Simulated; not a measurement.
# F2H3N2Nb: single points with varied inputs

Aim: run F2H3N2Nb under a spread of inputs, and see what each costs and gives.

Computed with an electronic-structure code, Gaussian basis. Level: the settings change from run to run.

### 1 The geometry

The structure was relaxed beforehand with PBE0-D4 in a triple-zeta def2 set. Nb takes a core potential in def2 sets; no spin-orbit term is included.

SMILES `[NH]=[Nb]([NH2])([F])[F]`, 8 atoms, charge 0, spin multiplicity 1.

Atoms are counted from 1 here; the program's logs count them from 0.

Bond lengths: N1–Nb2 1.739 Å, N1–H6 1.009 Å, Nb2–N3 1.954 Å, Nb2–F4 1.882 Å, Nb2–F5 1.882 Å, N3–H7 1.008 Å, N3–H8 1.012 Å. Angles: Nb2–N1–H6 172.1°, N1–Nb2–N3 103.0°, N1–Nb2–F4 110.8°, N1–Nb2–F5 110.8°, N3–Nb2–F4 110.8°, N3–Nb2–F5 110.8°, F4–Nb2–F5 110.4°, Nb2–N3–H7 126.6°, Nb2–N3–H8 122.7°, H7–N3–H8 110.7°.

### 2 SVWN5/def2-TZVP

Set apart from the defaults: atoms shaken by 0.15 Å.

in.yaml

```yaml
crystal:
  periodic: [false, false, false]
  atoms:
    - {symbol: N, position_ang: [-0.712687, 1.139436, 0.404107]}
    - {symbol: Nb, position_ang: [0.002958, 0.177486, -0.623953]}
    - {symbol: N, position_ang: [0.597566, -0.950997, 0.374489]}
    - {symbol: F, position_ang: [-0.918409, -0.131027, -2.124102]}
    - {symbol: F, position_ang: [1.377077, 1.115440, -1.474089]}
    - {symbol: H, position_ang: [-1.642332, 2.137267, 1.044261]}
    - {symbol: H, position_ang: [0.476188, -1.173454, 1.579751]}
    - {symbol: H, position_ang: [1.396295, -1.821462, 0.138148]}
basis:
  gaussian: {orbitals: def2-TZVP}
hamiltonian: {xc: {name: SVWN5}}
output: {forces: true}
```

Started as:

```bash
$ dft run in.yaml --threads 4 --pin off --events-out ev --progress --plain --max-ram 10444MiB
```

The log of the run, cut to the lines that bear on the results:

```text
Functional definition: SVWN5
  name "SVWN5"
  cite "Dirac, Proc. Camb. Phil. Soc. 26, 376 (1930) doi:10.1017/S0305004100016108"
  cite "Slater, Phys. Rev. 81, 385 (1951) doi:10.1103/PhysRev.81.385"
  cite "Vosko, Wilk & Nusair, Can. J. Phys. 58, 1200 (1980) doi:10.1139/p80-159"
[...]
1072 factors; their error is unknown
[...]
mean field -9954.58495172 eV, -365.8242495157 hartree, gradient 7.4e-5 eV, S^2 0.000000; 0 other end points of the search recorded, 0 dependent functions left out
[...]
reference -9954.58502810 eV, -365.8242523224 hartree; 24, 24 occupied and 158, 158 virtual orbitals, 1072 factors
Total energy: -9954.58502810 eV, -365.8242523224 hartree
Atom 0 at    -0.712687     1.139436     0.404107 Å, force    -9.189096    10.714997    10.238773 eV/Å
Atom 1 at     0.002958     0.177486    -0.623953 Å, force     1.218060     6.378887   -15.401869 eV/Å
Atom 2 at     0.597566    -0.950997     0.374489 Å, force     8.531107   -16.310152    14.641261 eV/Å
Atom 3 at    -0.918409    -0.131027    -2.124102 Å, force    -2.724892    -1.541267    -3.366731 eV/Å
Atom 4 at     1.377077     1.115440    -1.474089 Å, force     1.162359     0.519611    -0.077678 eV/Å
Atom 5 at    -1.642332     2.137267     1.044261 Å, force     3.256136    -3.394266    -2.197509 eV/Å
Atom 6 at     0.476188    -1.173454     1.579751 Å, force     0.435013     0.848586    -4.203729 eV/Å
Atom 7 at     1.396295    -1.821462     0.138148 Å, force    -2.688687     2.783604     0.367482 eV/Å
Dipole moment:    -0.043166    -0.563807     0.801248 e Å
```

It took 0.65 s on 4 threads of Intel Xeon 6975P-C, shared host.

Largest force 23.520 eV/Å, dipole 4.71 D.

### 3 wB97X/def2-TZVPP

This run has charge +1, multiplicity 2, restricted open-shell orbitals, finite nuclei, high accuracy.

in.yaml

```yaml
crystal:
  periodic: [false, false, false]
  atoms:
    - {symbol: N, position_ang: [-0.976100, 1.226921, 0.533370]}
    - {symbol: Nb, position_ang: [-0.048213, 0.279358, -0.590914]}
    - {symbol: N, position_ang: [0.676651, -1.147627, 0.529660]}
    - {symbol: F, position_ang: [-1.152010, -0.428077, -1.941634]}
    - {symbol: F, position_ang: [1.338160, 1.304289, -1.346399]}
    - {symbol: H, position_ang: [-1.545094, 1.857902, 1.076817]}
    - {symbol: H, position_ang: [0.525752, -1.270383, 1.518448]}
    - {symbol: H, position_ang: [1.272954, -1.879583, 0.165052]}
basis:
  gaussian: {orbitals: def2-TZVPP, nuclear_model: gaussian}
total_charge: 1
magnetization: {spin_polarized: false, initial_magnetization: 1}
hamiltonian: {xc: {name: wB97X}}
accuracy: high
```

Same command.

The log of the run, cut to the lines that bear on the results:

```text
Functional definition: wB97X
  name "wB97X"
  cite "Chai & Head-Gordon, J. Chem. Phys. 128, 084106 (2008) doi:10.1063/1.2834918"
  cite "Becke, J. Chem. Phys. 107, 8554 (1997) doi:10.1063/1.475007"
[...]
  # The coefficients of nought are those of the uniform gas.
[...]
      + exact_x_lr(omega)
[...]
      + integral(e_c_pw_opposite_spin*poly(b97_u_opposite, 1, cos1, cos2, cos3, cos4))
3829 factors; integrals over basis functions are off by at most 1.1e-8 eV
460 factors; integrals over basis functions are off by at most 2.2e-9 eV
[...]
mean field -10010.07829687 eV, -367.8635923354 hartree, gradient 5.6e-8 eV, S^2 0.750000; 8 other end points of the search recorded, 0 dependent functions left out
reference -10010.07829085 eV, -367.8635921141 hartree; 24, 23 occupied and 198, 199 virtual orbitals, 3829 factors
Total energy: -10010.07829085 eV, -367.8635921141 hartree
```

It took 86 s on 4 threads of Intel Xeon 6975P-C, shared host; peak memory 2.6 GiB.

### 4 PBE0/cc-pVTZ-DK

Set apart from the defaults: D4 dispersion.

Changes to in.yaml since step 3:

```diff
@@ -12,6 +12,4 @@
 basis:
-  gaussian: {orbitals: def2-TZVPP, nuclear_model: gaussian}
-total_charge: 1
-magnetization: {spin_polarized: false, initial_magnetization: 1}
-hamiltonian: {xc: {name: wB97X}}
-accuracy: high
+  gaussian: {orbitals: cc-pVTZ-DK}
+hamiltonian: {xc: {name: PBE0}, dispersion: d4}
+output: {forces: true}
```

The command is unchanged.

The log of the run, cut to the lines that bear on the results:

```text
Functional definition: PBE0
  name "PBE0"
  cite "Adamo & Barone, J. Chem. Phys. 110, 6158 (1999) doi:10.1063/1.478522"
  cite "Perdew, Burke & Ernzerhof, Phys. Rev. Lett. 77, 3865 (1996) doi:10.1103/PhysRevLett.77.3865"
  parent pbe
[...]
1533 factors; their error is unknown
[...]
mean field -112393.49843457 eV, -4130.3848844212 hartree, gradient 6.6e-5 eV, S^2 0.000000; 0 other end points of the search recorded, 0 dependent functions left out
[...]
reference -112393.49848919 eV, -4130.3848864283 hartree; 38, 38 occupied and 201, 201 virtual orbitals, 1533 factors
Total energy: -112393.63952983 eV, -4130.3900695762 hartree
Relativity: scalar
Atom 0 at    -0.976100     1.226921     0.533370 Å, force     0.088770    -0.093588    -0.099931 eV/Å
Atom 1 at    -0.048213     0.279358    -0.590914 Å, force    -0.088306     0.100452     0.077527 eV/Å
Atom 2 at     0.676651    -1.147627     0.529660 Å, force     0.004162    -0.002796    -0.009268 eV/Å
Atom 3 at    -1.152010    -0.428077    -1.941634 Å, force     0.040149     0.019250     0.034365 eV/Å
Atom 4 at     1.338160     1.304289    -1.346399 Å, force    -0.039949    -0.036541     0.015154 eV/Å
Atom 5 at    -1.545094     1.857902     1.076817 Å, force     0.003815    -0.002008    -0.009699 eV/Å
Atom 6 at     0.525752    -1.270383     1.518448 Å, force     0.006958    -0.002291    -0.022520 eV/Å
Atom 7 at     1.272954    -1.879583     0.165052 Å, force    -0.015599     0.017522     0.014371 eV/Å
Dipole moment:     0.086837    -0.276358     0.440746 e Å
```

It took 3.3 s on 4 threads of Intel Xeon 6975P-C, shared host; peak memory 0.82 GiB.

Largest force 0.163 eV/Å, dipole 2.53 D.

### 5 PBE-QIDH/x2c-TZVPPall

Changes to in.yaml since step 4:

```diff
@@ -12,4 +12,4 @@
 basis:
-  gaussian: {orbitals: cc-pVTZ-DK}
-hamiltonian: {xc: {name: PBE0}, dispersion: d4}
+  gaussian: {orbitals: x2c-TZVPPall}
+hamiltonian: {xc: {name: PBE-QIDH}}
 output: {forces: true}
```

Same command.

The log of the run, cut to the lines that bear on the results:

```text
Functional definition: PBE-QIDH
  name "PBE-QIDH"
  cite "Brémond, Sancho-García, Pérez-Jiménez & Adamo, J. Chem. Phys. 141, 031101 (2014) doi:10.1063/1.4890314"
  cite "Perdew, Burke & Ernzerhof, Phys. Rev. Lett. 77, 3865 (1996) doi:10.1103/PhysRevLett.77.3865"
[...]
1605 factors; integrals over basis functions are off by at most 1.1e-3 eV
[...]
mean field -112369.13763104 eV, -4129.4896414035 hartree, gradient 4.8e-6 eV, S^2 0.000000; 0 other end points of the search recorded, 0 dependent functions left out
18 core orbitals not correlated: weight in the atoms' cores, before any rotation towards them, 1.000 or more for the frozen orbitals, at most 0.000 for the correlated occupied ones
reference -112369.13765317 eV, -4129.4896422170 hartree; 20, 20 occupied and 207, 207 virtual orbitals, 1605 factors
second order -43.28761458 eV of doubles, -0.00000000 eV of singles
[...]
Total energy: -112383.56685803 eV, -4130.0199057151 hartree
Relativity: scalar
Atom 0 at    -0.976100     1.226921     0.533370 Å, force    -0.038477     0.043846     0.032241 eV/Å
Atom 1 at    -0.048213     0.279358    -0.590914 Å, force     0.088073    -0.072785    -0.156155 eV/Å
Atom 2 at     0.676651    -1.147627     0.529660 Å, force     0.011571    -0.052428     0.104200 eV/Å
Atom 3 at    -1.152010    -0.428077    -1.941634 Å, force     0.076549     0.082346     0.130746 eV/Å
Atom 4 at     1.338160     1.304289    -1.346399 Å, force    -0.137649    -0.066737     0.079479 eV/Å
Atom 5 at    -1.545094     1.857902     1.076817 Å, force     0.082487    -0.094124    -0.070579 eV/Å
Atom 6 at     0.525752    -1.270383     1.518448 Å, force     0.042271     0.005406    -0.192698 eV/Å
Atom 7 at     1.272954    -1.879583     0.165052 Å, force    -0.124824     0.154477     0.072767 eV/Å
Dipole moment:     0.049144    -0.240880     0.495180 e Å
```

It took 11 s on 4 threads of Intel Xeon 6975P-C, shared host; peak memory 0.89 GiB.

Largest force 0.212 eV/Å, dipole 2.66 D.

### 6 HF/x2c-TZVPPall

Set apart from the defaults: atoms shaken by 0.03 Å, a grid of angular degree 11.

in.yaml

```yaml
crystal:
  periodic: [false, false, false]
  atoms:
    - {symbol: N, position_ang: [-0.977575, 1.242220, 0.543723]}
    - {symbol: Nb, position_ang: [-0.012424, 0.226100, -0.574005]}
    - {symbol: N, position_ang: [0.733502, -1.123004, 0.554429]}
    - {symbol: F, position_ang: [-1.146635, -0.490530, -1.947841]}
    - {symbol: F, position_ang: [1.343330, 1.274623, -1.337746]}
    - {symbol: H, position_ang: [-1.538689, 1.862781, 1.064491]}
    - {symbol: H, position_ang: [0.547705, -1.227558, 1.551128]}
    - {symbol: H, position_ang: [1.270670, -1.883417, 0.184663]}
basis:
  gaussian: {orbitals: x2c-TZVPPall, final_grid: {core_spheres: 5, valence_spheres: 4, degree: 11}}
hamiltonian: {xc: {name: HF}}
```

The command is unchanged.

The log of the run:

```text
Functional definition: HF
  name "HF"
  cite "Fock, Z. Phys. 61, 126 (1930) doi:10.1007/BF01340294"
  parent pbe
  exchange = exact_x
  correlation = 0
1713 factors; their error is unknown
mean field evaluation 1: about -112300.5281 eV, gradient 7.6e1 eV
mean field evaluation 2: about -112294.4067 eV, gradient 9.9e1 eV
mean field evaluation 4: about -112310.8622 eV, gradient 3.5e0 eV
mean field evaluation 8: about -112312.1101 eV, gradient 8.9e-1 eV
mean field -112312.11066428 eV, -4127.3939390295 hartree, gradient 1.1e-5 eV, S^2 0.000000; 0 other end points of the search recorded, 0 dependent functions left out
reference -112312.11066428 eV, -4127.3939390295 hartree; 38, 38 occupied and 207, 207 virtual orbitals, 1713 factors
Total energy: -112312.11066428 eV, -4127.3939390295 hartree
Relativity: scalar
```

Wall time 1.4 s (4 threads of Intel Xeon 6975P-C, shared host); peak memory 0.61 GiB.

### 7 CAM-B3LYP/STO-3G

This run has D3(BJ) dispersion, high accuracy.

in.yaml

```yaml
crystal:
  periodic: [false, false, false]
  atoms:
    - {symbol: N, position_ang: [-0.976100, 1.226921, 0.533370]}
    - {symbol: Nb, position_ang: [-0.048213, 0.279358, -0.590914]}
    - {symbol: N, position_ang: [0.676651, -1.147627, 0.529660]}
    - {symbol: F, position_ang: [-1.152010, -0.428077, -1.941634]}
    - {symbol: F, position_ang: [1.338160, 1.304289, -1.346399]}
    - {symbol: H, position_ang: [-1.545094, 1.857902, 1.076817]}
    - {symbol: H, position_ang: [0.525752, -1.270383, 1.518448]}
    - {symbol: H, position_ang: [1.272954, -1.879583, 0.165052]}
basis:
  gaussian: {orbitals: STO-3G}
hamiltonian: {xc: {name: CAM-B3LYP}, dispersion: d3bj}
accuracy: high
```

Same command.

The log of the run, cut to the lines that bear on the results:

```text
Functional definition: CAM-B3LYP
  name "CAM-B3LYP"
  cite "Yanai, Tew & Handy, Chem. Phys. Lett. 393, 51 (2004) doi:10.1016/j.cplett.2004.06.011"
  cite "Iikura, Tsuneda, Yanai & Hirao, J. Chem. Phys. 115, 3540 (2001) doi:10.1063/1.1383587"
  cite "Becke, Phys. Rev. A 38, 3098 (1988) doi:10.1103/PhysRevA.38.3098"
  cite "Lee, Yang & Parr, Phys. Rev. B 37, 785 (1988) doi:10.1103/PhysRevB.37.785"
  cite "Vosko, Wilk & Nusair, Can. J. Phys. 58, 1200 (1980) doi:10.1139/p80-159"
[...]
  # Exact exchange under (alpha + beta erf(omega r))/r, Becke's under what is left of 1/r.
[...]
1077 factors; integrals over basis functions are off by at most 4.3e-9 eV
281 factors; integrals over basis functions are off by at most 2.0e-9 eV
[...]
mean field -109515.59933145 eV, -4024.6240430915 hartree, gradient 5.8e-8 eV, S^2 0.000000; 0 other end points of the search recorded, 0 dependent functions left out
reference -109515.59934828 eV, -4024.6240437099 hartree; 38, 38 occupied and 12, 12 virtual orbitals, 1077 factors
Total energy: -109515.73321929 eV, -4024.6289633789 hartree
```

Wall time 1.1 s (4 threads of Intel Xeon 6975P-C, shared host).

### 8 r2SCAN50/def2-TZVPP

Changes to in.yaml since step 7:

```diff
@@ -12,4 +12,3 @@
 basis:
-  gaussian: {orbitals: STO-3G}
-hamiltonian: {xc: {name: CAM-B3LYP}, dispersion: d3bj}
-accuracy: high
+  gaussian: {orbitals: def2-TZVPP}
+hamiltonian: {xc: {name: r2SCAN50}}
```

The command is unchanged.

The log of the run, cut to the lines that bear on the results:

```text
Functional definition: r2SCAN50
  name "r2SCAN50"
  cite "Bursch, Neugebauer, Ehlert & Grimme, J. Chem. Phys. 156, 134105 (2022) doi:10.1063/5.0086040"
  cite "Furness, Kaplan, Ning, Perdew & Sun, J. Phys. Chem. Lett. 11, 8208 (2020) doi:10.1021/acs.jpclett.0c02405"
  cite "Furness, Kaplan, Ning, Perdew & Sun, J. Phys. Chem. Lett. 11, 9248 (2020) doi:10.1021/acs.jpclett.0c03077"
  parent r2scan
[...]
1277 factors; their error is unknown
[...]
mean field -10014.46181598 eV, -368.0246836912 hartree, gradient 2.2e-5 eV, S^2 0.000000; 0 other end points of the search recorded, 0 dependent functions left out
reference -10014.46183054 eV, -368.0246842262 hartree; 24, 24 occupied and 198, 198 virtual orbitals, 1277 factors
Total energy: -10014.46183054 eV, -368.0246842262 hartree
```

It took 1.9 s on 4 threads of Intel Xeon 6975P-C, shared host.

### 9 PBE0-DH/def2-mTZVPP

Set apart from the defaults: unrestricted orbitals, relativity set to none.

Changes to in.yaml since step 8:

```diff
@@ -12,3 +12,5 @@
 basis:
-  gaussian: {orbitals: def2-TZVPP}
-hamiltonian: {xc: {name: r2SCAN50}}
+  gaussian: {orbitals: def2-mTZVPP}
+magnetization: {spin_polarized: true, initial_magnetization: 0}
+hamiltonian: {xc: {name: PBE0-DH}, pseudopotentials: {relativity: none}}
+output: {forces: true}
```

Launched as before.

The log of the run, cut to the lines that bear on the results:

```text
Functional definition: PBE0-DH
  name "PBE0-DH"
  cite "Brémond & Adamo, J. Chem. Phys. 135, 024106 (2011) doi:10.1063/1.3604569"
  cite "Perdew, Burke & Ernzerhof, Phys. Rev. Lett. 77, 3865 (1996) doi:10.1103/PhysRevLett.77.3865"
[...]
1375 factors; integrals over basis functions are off by at most 1.2e-3 eV
[...]
mean field -10005.87745199 eV, -367.7092141334 hartree, gradient 3.4e-6 eV, S^2 0.000000; 2 other end points of the search recorded, 0 dependent functions left out
4 core orbitals not correlated: weight in the atoms' cores, before any rotation towards them, 1.000 or more for the frozen orbitals, at most 0.000 for the correlated occupied ones
reference -10005.87748982 eV, -367.7092155237 hartree; 20, 20 occupied and 120, 120 virtual orbitals, 1375 factors
second order -39.77859643 eV of doubles, -0.00000000 eV of singles
[...]
Total energy: -10010.84981438 eV, -367.8919450807 hartree
Atom 0 at    -0.976100     1.226921     0.533370 Å, force    -0.417183     0.407089     0.559907 eV/Å
Atom 1 at    -0.048213     0.279358    -0.590914 Å, force     0.253432    -0.295954    -0.198733 eV/Å
Atom 2 at     0.676651    -1.147627     0.529660 Å, force     0.127828    -0.282267     0.286760 eV/Å
Atom 3 at    -1.152010    -0.428077    -1.941634 Å, force    -0.302288    -0.160624    -0.311063 eV/Å
Atom 4 at     1.338160     1.304289    -1.346399 Å, force     0.331571     0.280278    -0.159613 eV/Å
Atom 5 at    -1.545094     1.857902     1.076817 Å, force     0.061780    -0.057161    -0.091777 eV/Å
Atom 6 at     0.525752    -1.270383     1.518448 Å, force     0.023905     0.007389    -0.121625 eV/Å
Atom 7 at     1.272954    -1.879583     0.165052 Å, force    -0.079045     0.101250     0.036143 eV/Å
Dipole moment:     0.057907    -0.251870     0.490509 e Å
```

Run time: 7.5 s. Hardware: 4 threads of Intel Xeon 6975P-C, shared host; peak memory 0.91 GiB.

Largest force 0.808 eV/Å, dipole 2.66 D, ⟨S²⟩ 0.000.

### 10 PBE0/ANO-RCC-VTZP

Options: atoms shaken by 0.15 Å, a point charge of 2.00 e beside it.

in.yaml

```yaml
crystal:
  periodic: [false, false, false]
  atoms:
    - {symbol: N, position_ang: [-1.058502, 1.435400, 0.423907]}
    - {symbol: Nb, position_ang: [0.100199, 0.372938, -0.668871]}
    - {symbol: N, position_ang: [0.748940, -1.012593, 0.653864]}
    - {symbol: F, position_ang: [-1.271874, -0.223880, -1.736404]}
    - {symbol: F, position_ang: [1.443754, 1.124564, -1.362327]}
    - {symbol: H, position_ang: [-1.719145, 1.540654, 1.160857]}
    - {symbol: H, position_ang: [0.793175, -1.077924, 1.285966]}
    - {symbol: H, position_ang: [1.191131, -1.995839, 0.266126]}
basis:
  gaussian: {orbitals: ANO-RCC-VTZP, point_charges: [{charge: 2.00, position_ang: [4.101, -0.527, -0.930]}]}
hamiltonian: {xc: {name: PBE0}}
output: {forces: true}
```

Launched as before.

The log of the run, cut to the lines that bear on the results:

```text
Functional definition: PBE0
  name "PBE0"
  cite "Adamo & Barone, J. Chem. Phys. 110, 6158 (1999) doi:10.1063/1.478522"
  cite "Perdew, Burke & Ernzerhof, Phys. Rev. Lett. 77, 3865 (1996) doi:10.1103/PhysRevLett.77.3865"
  parent pbe
[...]
1796 factors; their error is unknown
[...]
mean field -112384.56346671 eV, -4130.0565304085 hartree, gradient 3.1e-5 eV, S^2 0.000000; 0 other end points of the search recorded, 0 dependent functions left out
[...]
reference -112384.56354652 eV, -4130.0565333413 hartree; 38, 38 occupied and 192, 192 virtual orbitals, 1796 factors
Total energy: -112384.56354652 eV, -4130.0565333413 hartree
Relativity: scalar
Atom 0 at    -1.058502     1.435400     0.423907 Å, force     5.658070    -3.359652    -3.496242 eV/Å
Atom 1 at     0.100199     0.372938    -0.668871 Å, force   -13.626855    -1.234561     8.186636 eV/Å
Atom 2 at     0.748940    -1.012593     0.653864 Å, force    -1.463097     3.225894   -67.704040 eV/Å
Atom 3 at    -1.271874    -0.223880    -1.736404 Å, force     0.700191    -0.580299    -0.702454 eV/Å
Atom 4 at     1.443754     1.124564    -1.362327 Å, force     8.240588     4.186756    -3.939351 eV/Å
Atom 5 at    -1.719145     1.540654     1.160857 Å, force    -0.815947     0.460050     0.487694 eV/Å
Atom 6 at     0.793175    -1.077924     1.285966 Å, force     4.177293    -6.034082    65.908842 eV/Å
Atom 7 at     1.191131    -1.995839     0.266126 Å, force    -1.872832     2.955347     0.912186 eV/Å
Dipole moment:    -0.751110    -0.155450     0.270013 e Å
```

Wall time 7 s (4 threads of Intel Xeon 6975P-C, shared host); peak memory 1.1 GiB.

Largest force 67.797 eV/Å, dipole 3.91 D.

### 11 All runs side by side

| level | charge | multiplicity | geometry | functions | energy (eV) | time |
| --- | --- | --- | --- | --- | --- | --- |
| SVWN5/def2-TZVP | 0 | 1 | shaken | 182 | -9954.585 | 0.65 s |
| wB97X/def2-TZVPP | 1 | 2 | relaxed | 222 | -10010.078 | 86 s |
| PBE0/cc-pVTZ-DK | 0 | 1 | relaxed | 239 | -112393.640 | 3.3 s |
| PBE-QIDH/x2c-TZVPPall | 0 | 1 | relaxed | 245 | -112383.567 | 11 s |
| HF/x2c-TZVPPall | 0 | 1 | shaken | 245 | -112312.111 | 1.4 s |
| CAM-B3LYP/STO-3G | 0 | 1 | relaxed | 50 | -109515.733 | 1.1 s |
| r2SCAN50/def2-TZVPP | 0 | 1 | relaxed | 222 | -10014.462 | 1.9 s |
| PBE0-DH/def2-mTZVPP | 0 | 1 | relaxed | 144 | -10010.850 | 7.5 s |
| PBE0/ANO-RCC-VTZP | 0 | 1 | shaken, point charge | 230 | -112384.564 | 7 s |

### 12 Results

| quantity | value |
| --- | --- |
| runs | 9 |
| quickest | SVWN5/def2-TZVP, 0.65 s |
| slowest | wB97X/def2-TZVPP, 86 s |
| spread of total energies, same state and geometry | 102382.8 eV |
| dipole, same state and geometry | 2.53 to 2.66 D |

In words: Run time spans a factor of 132, from SVWN5/def2-TZVP to wB97X/def2-TZVPP. The jobs differ in tasks and options as well as level. The totals spread over 102383 eV; they can't be compared across methods or bases. Some of these runs are scalar-relativistic and others not, which shifts the totals of all-electron atoms past neon by several eV an atom and more; core potentials, where a basis has them, take the core out of the total altogether. At the PBE0-D4/def2-TZVP geometry and in the same state, the sound runs without point charges leave forces up to 0.81 eV/Å (PBE0-DH/def2-mTZVPP), against 23.5 eV/Å where the atoms were moved. At that geometry and state the dipole changes by 5 % between the lowest and highest value.
